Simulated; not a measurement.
# CH₉NSi₂: one molecule under many settings, part 2 of 2

Gaussian basis; the settings change from run to run.

## (7) r2SCAN0/aug-cc-pVTZ

Options: D3(BJ) with three-body dispersion, high accuracy, the search for lower states set to full.

The input, in.yaml:

```yaml
crystal:
  periodic: [false, false, false]
  atoms:
    - {symbol: Si, position_ang: [-0.405821, 2.111356, -0.299238]}
    - {symbol: C, position_ang: [-0.540295, 0.371911, 0.416653]}
    - {symbol: N, position_ang: [0.600418, -0.439522, 0.024420]}
    - {symbol: Si, position_ang: [0.533401, -2.154445, -0.064481]}
    - {symbol: H, position_ang: [-0.493398, 2.070783, -1.781585]}
    - {symbol: H, position_ang: [-1.480363, 2.989435, 0.239086]}
    - {symbol: H, position_ang: [0.917104, 2.680872, 0.082627]}
    - {symbol: H, position_ang: [-0.687494, 0.421244, 1.506232]}
    - {symbol: H, position_ang: [-1.454039, -0.079520, 0.012008]}
    - {symbol: H, position_ang: [1.492505, -0.008157, 0.208474]}
    - {symbol: H, position_ang: [1.842524, -2.624203, -0.586339]}
    - {symbol: H, position_ang: [-0.572733, -2.538278, -0.982294]}
    - {symbol: H, position_ang: [0.268790, -2.836277, 1.239238]}
basis:
  gaussian: {orbitals: aug-cc-pVTZ}
hamiltonian: {xc: {name: r2SCAN0}, dispersion: d3bjatm}
accuracy: high
scf: {lower_state_search: full}
```

Command:

```sh
> dft run in.yaml --threads 4 --pin off --events-out ev --progress --plain --max-ram 10444MiB
```

The log of the run, shortened:

```text
Functional definition: r2SCAN0
  name "r2SCAN0"
  cite "Bursch, Neugebauer, Ehlert & Grimme, J. Chem. Phys. 156, 134105 (2022) doi:10.1063/5.0086040"
  cite "Furness, Kaplan, Ning, Perdew & Sun, J. Phys. Chem. Lett. 11, 8208 (2020) doi:10.1021/acs.jpclett.0c02405"
  cite "Furness, Kaplan, Ning, Perdew & Sun, J. Phys. Chem. Lett. 11, 9248 (2020) doi:10.1021/acs.jpclett.0c03077"
  parent r2scan
[...]
6122 factors; integrals over basis functions are off by at most 3.5e-9 eV
[...]
mean field -18427.11689150 eV, -677.1840554141 hartree, gradient 3.5e-8 eV, S^2 0.000000; 0 other end points of the search recorded, 0 dependent functions left out
reference -18427.11689459 eV, -677.1840555276 hartree; 25, 25 occupied and 374, 374 virtual orbitals, 6122 factors
Total energy: -18427.20987521 eV, -677.1874725025 hartree
```

Run time: 45 s. Hardware: 4 threads of Intel Xeon Platinum 8488C, shared host; peak memory 6.1 GiB.

## (8) r2SCANh/def2-TZVPP

Set apart from the defaults: the search for lower states set to light.

in.yaml, as its differences from that of step 7:

```diff
@@ -17,5 +17,4 @@
 basis:
-  gaussian: {orbitals: aug-cc-pVTZ}
-hamiltonian: {xc: {name: r2SCAN0}, dispersion: d3bjatm}
-accuracy: high
-scf: {lower_state_search: full}
+  gaussian: {orbitals: def2-TZVPP}
+hamiltonian: {xc: {name: r2SCANh}}
+scf: {lower_state_search: light}
```

Launched as before.

The log of the run, shortened:

```text
Functional definition: r2SCANh
  name "r2SCANh"
  cite "Bursch, Neugebauer, Ehlert & Grimme, J. Chem. Phys. 156, 134105 (2022) doi:10.1063/5.0086040"
  cite "Furness, Kaplan, Ning, Perdew & Sun, J. Phys. Chem. Lett. 11, 8208 (2020) doi:10.1021/acs.jpclett.0c02405"
  cite "Furness, Kaplan, Ning, Perdew & Sun, J. Phys. Chem. Lett. 11, 9248 (2020) doi:10.1021/acs.jpclett.0c03077"
  parent r2scan
[...]
1442 factors; their error is unknown
[...]
mean field -18427.28698747 eV, -677.1903063258 hartree, gradient 2.6e-5 eV, S^2 0.000000; 0 other end points of the search recorded, 0 dependent functions left out
reference -18427.28700204 eV, -677.1903068614 hartree; 25, 25 occupied and 247, 247 virtual orbitals, 1442 factors
Total energy: -18427.28700204 eV, -677.1903068614 hartree
```

Run time: 3.4 s. Hardware: 4 threads of Intel Xeon Platinum 8488C, shared host; peak memory 0.59 GiB.

## (9) revPBE0/aug-cc-pVTZ

Options: coordinates scaled by 1.05, density fitting with def2-universal-jkfit.

The input, in.yaml:

```yaml
crystal:
  periodic: [false, false, false]
  atoms:
    - {symbol: Si, position_ang: [-0.426112, 2.216924, -0.314200]}
    - {symbol: C, position_ang: [-0.567310, 0.390507, 0.437485]}
    - {symbol: N, position_ang: [0.630438, -0.461498, 0.025641]}
    - {symbol: Si, position_ang: [0.560071, -2.262167, -0.067705]}
    - {symbol: H, position_ang: [-0.518068, 2.174322, -1.870664]}
    - {symbol: H, position_ang: [-1.554381, 3.138907, 0.251040]}
    - {symbol: H, position_ang: [0.962959, 2.814916, 0.086759]}
    - {symbol: H, position_ang: [-0.721869, 0.442306, 1.581543]}
    - {symbol: H, position_ang: [-1.526741, -0.083496, 0.012608]}
    - {symbol: H, position_ang: [1.567130, -0.008565, 0.218897]}
    - {symbol: H, position_ang: [1.934651, -2.755413, -0.615656]}
    - {symbol: H, position_ang: [-0.601369, -2.665192, -1.031408]}
    - {symbol: H, position_ang: [0.282229, -2.978091, 1.301200]}
basis:
  gaussian: {orbitals: aug-cc-pVTZ, fitting: {mean_field: def2-universal-jkfit}}
hamiltonian: {xc: {name: revPBE0}}
output: {forces: true}
```

Launched as before.

The log of the run, shortened:

```text
Functional definition: revPBE0
  name "revPBE0"
  cite "Zhang & Yang, Phys. Rev. Lett. 80, 890 (1998) doi:10.1103/PhysRevLett.80.890"
  cite "Adamo & Barone, J. Chem. Phys. 110, 6158 (1999) doi:10.1063/1.478522"
  cite "Perdew, Burke & Ernzerhof, Phys. Rev. Lett. 77, 3865 (1996) doi:10.1103/PhysRevLett.77.3865"
[...]
570 factors; integrals over basis functions are off by at most 1.2e0 eV
[...]
mean field -18425.91791631 eV, -677.1399938886 hartree, gradient 3.0e-5 eV, S^2 0.000000; 0 other end points of the search recorded, 0 dependent functions left out
[...]
reference -18425.91799841 eV, -677.1399969058 hartree; 25, 25 occupied and 374, 374 virtual orbitals, 570 factors
Total energy: -18425.91799841 eV, -677.1399969058 hartree
Atom 0 at    -0.426112     2.216924    -0.314200 Å, force     0.116927    -0.154243     0.044786 eV/Å
[...]
Atom 3 at     0.560071    -2.262167    -0.067705 Å, force     0.010970     0.561992     0.057793 eV/Å
Atom 4 at    -0.518068     2.174322    -1.870664 Å, force     0.052479     0.032670     1.102928 eV/Å
Atom 5 at    -1.554381     3.138907     0.251040 Å, force     0.781578    -0.662087    -0.387775 eV/Å
Atom 6 at     0.962959     2.814916     0.086759 Å, force    -0.978672    -0.402595    -0.281287 eV/Å
Atom 7 at    -0.721869     0.442306     1.581543 Å, force     0.285873    -0.074445    -1.572264 eV/Å
Atom 8 at    -1.526741    -0.083496     0.012608 Å, force     1.409713     0.599127     0.545700 eV/Å
Atom 9 at     1.567130    -0.008565     0.218897 Å, force    -1.809672    -0.860503    -0.245175 eV/Å
Atom 10 at     1.934651    -2.755413    -0.615656 Å, force    -0.980206     0.385280     0.385640 eV/Å
Atom 11 at    -0.601369    -2.665192    -1.031408 Å, force     0.831804     0.317817     0.678076 eV/Å
Atom 12 at     0.282229    -2.978091     1.301200 Å, force     0.197543     0.504824    -0.938857 eV/Å
Dipole moment:     0.004741     0.056748     0.124325 e Å
```

Wall time 6 s (4 threads of Intel Xeon Platinum 8488C, shared host); peak memory 0.82 GiB.

Largest force 2.019 eV/Å, dipole 0.66 D.

## (10) wPBEh/cc-pVTZ

Set apart from the defaults: multiplicity 3.

The input, in.yaml:

```yaml
crystal:
  periodic: [false, false, false]
  atoms:
    - {symbol: Si, position_ang: [-0.405821, 2.111356, -0.299238]}
    - {symbol: C, position_ang: [-0.540295, 0.371911, 0.416653]}
    - {symbol: N, position_ang: [0.600418, -0.439522, 0.024420]}
    - {symbol: Si, position_ang: [0.533401, -2.154445, -0.064481]}
    - {symbol: H, position_ang: [-0.493398, 2.070783, -1.781585]}
    - {symbol: H, position_ang: [-1.480363, 2.989435, 0.239086]}
    - {symbol: H, position_ang: [0.917104, 2.680872, 0.082627]}
    - {symbol: H, position_ang: [-0.687494, 0.421244, 1.506232]}
    - {symbol: H, position_ang: [-1.454039, -0.079520, 0.012008]}
    - {symbol: H, position_ang: [1.492505, -0.008157, 0.208474]}
    - {symbol: H, position_ang: [1.842524, -2.624203, -0.586339]}
    - {symbol: H, position_ang: [-0.572733, -2.538278, -0.982294]}
    - {symbol: H, position_ang: [0.268790, -2.836277, 1.239238]}
basis:
  gaussian: {orbitals: cc-pVTZ}
magnetization: {spin_polarized: true, initial_magnetization: 2}
hamiltonian: {xc: {name: wPBEh}}
output: {forces: true}
```

Same command.

The log of the run, shortened:

```text
Functional definition: wPBEh
  name "wPBEh"
  cite "Heyd, Scuseria & Ernzerhof, J. Chem. Phys. 118, 8207 (2003) doi:10.1063/1.1564060"
  cite "Krukau, Vydrov, Izmaylov & Scuseria, J. Chem. Phys. 125, 224106 (2006) doi:10.1063/1.2404663"
  cite "Heyd & Scuseria, J. Chem. Phys. 120, 7274 (2004) doi:10.1063/1.1668634"
  cite "Ernzerhof & Perdew, J. Chem. Phys. 109, 3313 (1998) doi:10.1063/1.476928"
  cite "Perdew, Burke & Ernzerhof, Phys. Rev. Lett. 77, 3865 (1996) doi:10.1103/PhysRevLett.77.3865"
  parent pbe
[...]
1459 factors; their error is unknown
132 factors; integrals over basis functions are off by at most 7.9e-7 eV
[...]
mean field -18416.36420107 eV, -676.7889013295 hartree, gradient 4.8e-5 eV, S^2 2.006337; 3 other end points of the search recorded, 0 dependent functions left out
[...]
Atom 3 at     0.533401    -2.154445    -0.064481 Å, force    -0.362872    -3.982407    -0.694588 eV/Å
Atom 4 at    -0.493398     2.070783    -1.781585 Å, force    -0.065816    -0.093630     0.021211 eV/Å
Atom 5 at    -1.480363     2.989435     0.239086 Å, force    -0.244755    -0.158778     0.176661 eV/Å
Atom 6 at     0.917104     2.680872     0.082627 Å, force    -0.125825     0.143271    -0.029371 eV/Å
Atom 7 at    -0.687494     0.421244     1.506232 Å, force     0.578094     0.008424     0.093245 eV/Å
Atom 8 at    -1.454039    -0.079520     0.012008 Å, force     0.165197    -0.288706     0.147472 eV/Å
Atom 9 at     1.492505    -0.008157     0.208474 Å, force     1.667280     1.011670     0.173765 eV/Å
Atom 10 at     1.842524    -2.624203    -0.586339 Å, force     0.118125     0.377608     0.046220 eV/Å
Atom 11 at    -0.572733    -2.538278    -0.982294 Å, force    -0.018431     0.204934     0.020515 eV/Å
Atom 12 at     0.268790    -2.836277     1.239238 Å, force     0.013071     0.266033     0.070324 eV/Å
Dipole moment:    -0.281073     0.264408     0.141011 e Å
```

Run time: 11 s. Hardware: 4 threads of Intel Xeon Platinum 8488C, shared host; peak memory 0.95 GiB.

Largest force 4.059 eV/Å, dipole 1.97 D, ⟨S²⟩ 2.006.

## (11) The runs in one table

```
              level  charge  multiplicity  geometry  functions  energy (eV)    time
   PBE-QIDH/cc-pVTZ       0             1   relaxed        254   -18415.755    15 s
  BHLYP/def2-mTZVPP       0             1   relaxed        142   -18428.853  0.95 s
    B97/aug-cc-pVDZ       0             1    shaken        181   -18424.140   4.9 s
    revPBE0/cc-pVTZ       0             3   relaxed        254   -18421.655     6 s
 revPBE/aug-cc-pVTZ       0             1   relaxed        399   -18426.295   4.1 s
r2SCAN0/aug-cc-pVTZ       0             1   relaxed        399   -18427.210    45 s
 r2SCANh/def2-TZVPP       0             1   relaxed        272   -18427.287   3.4 s
revPBE0/aug-cc-pVTZ       0             1    scaled        399   -18425.918     6 s
      wPBEh/cc-pVTZ       0             3   relaxed        254   -18416.364    11 s
```

## (12) Results

This closing draws on all 2 parts.

| quantity | value |
| --- | --- |
| runs | 9 |
| quickest | BHLYP/def2-mTZVPP, 0.95 s |
| slowest | r2SCAN0/aug-cc-pVTZ, 45 s |
| spread of total energies, same state and geometry | 13.1 eV |

**Reading.** Run time spans a factor of 47, from BHLYP/def2-mTZVPP to r2SCAN0/aug-cc-pVTZ. The jobs differ in tasks and options as well as level. Total energies at one charge and spin differ by 13 eV between levels, so only differences within one level mean anything. At the PBE0-D4/def2-TZVP geometry and in the same state, the sound runs without point charges leave forces up to 0.36 eV/Å (BHLYP/def2-mTZVPP), against 10.7 eV/Å where the atoms were moved.
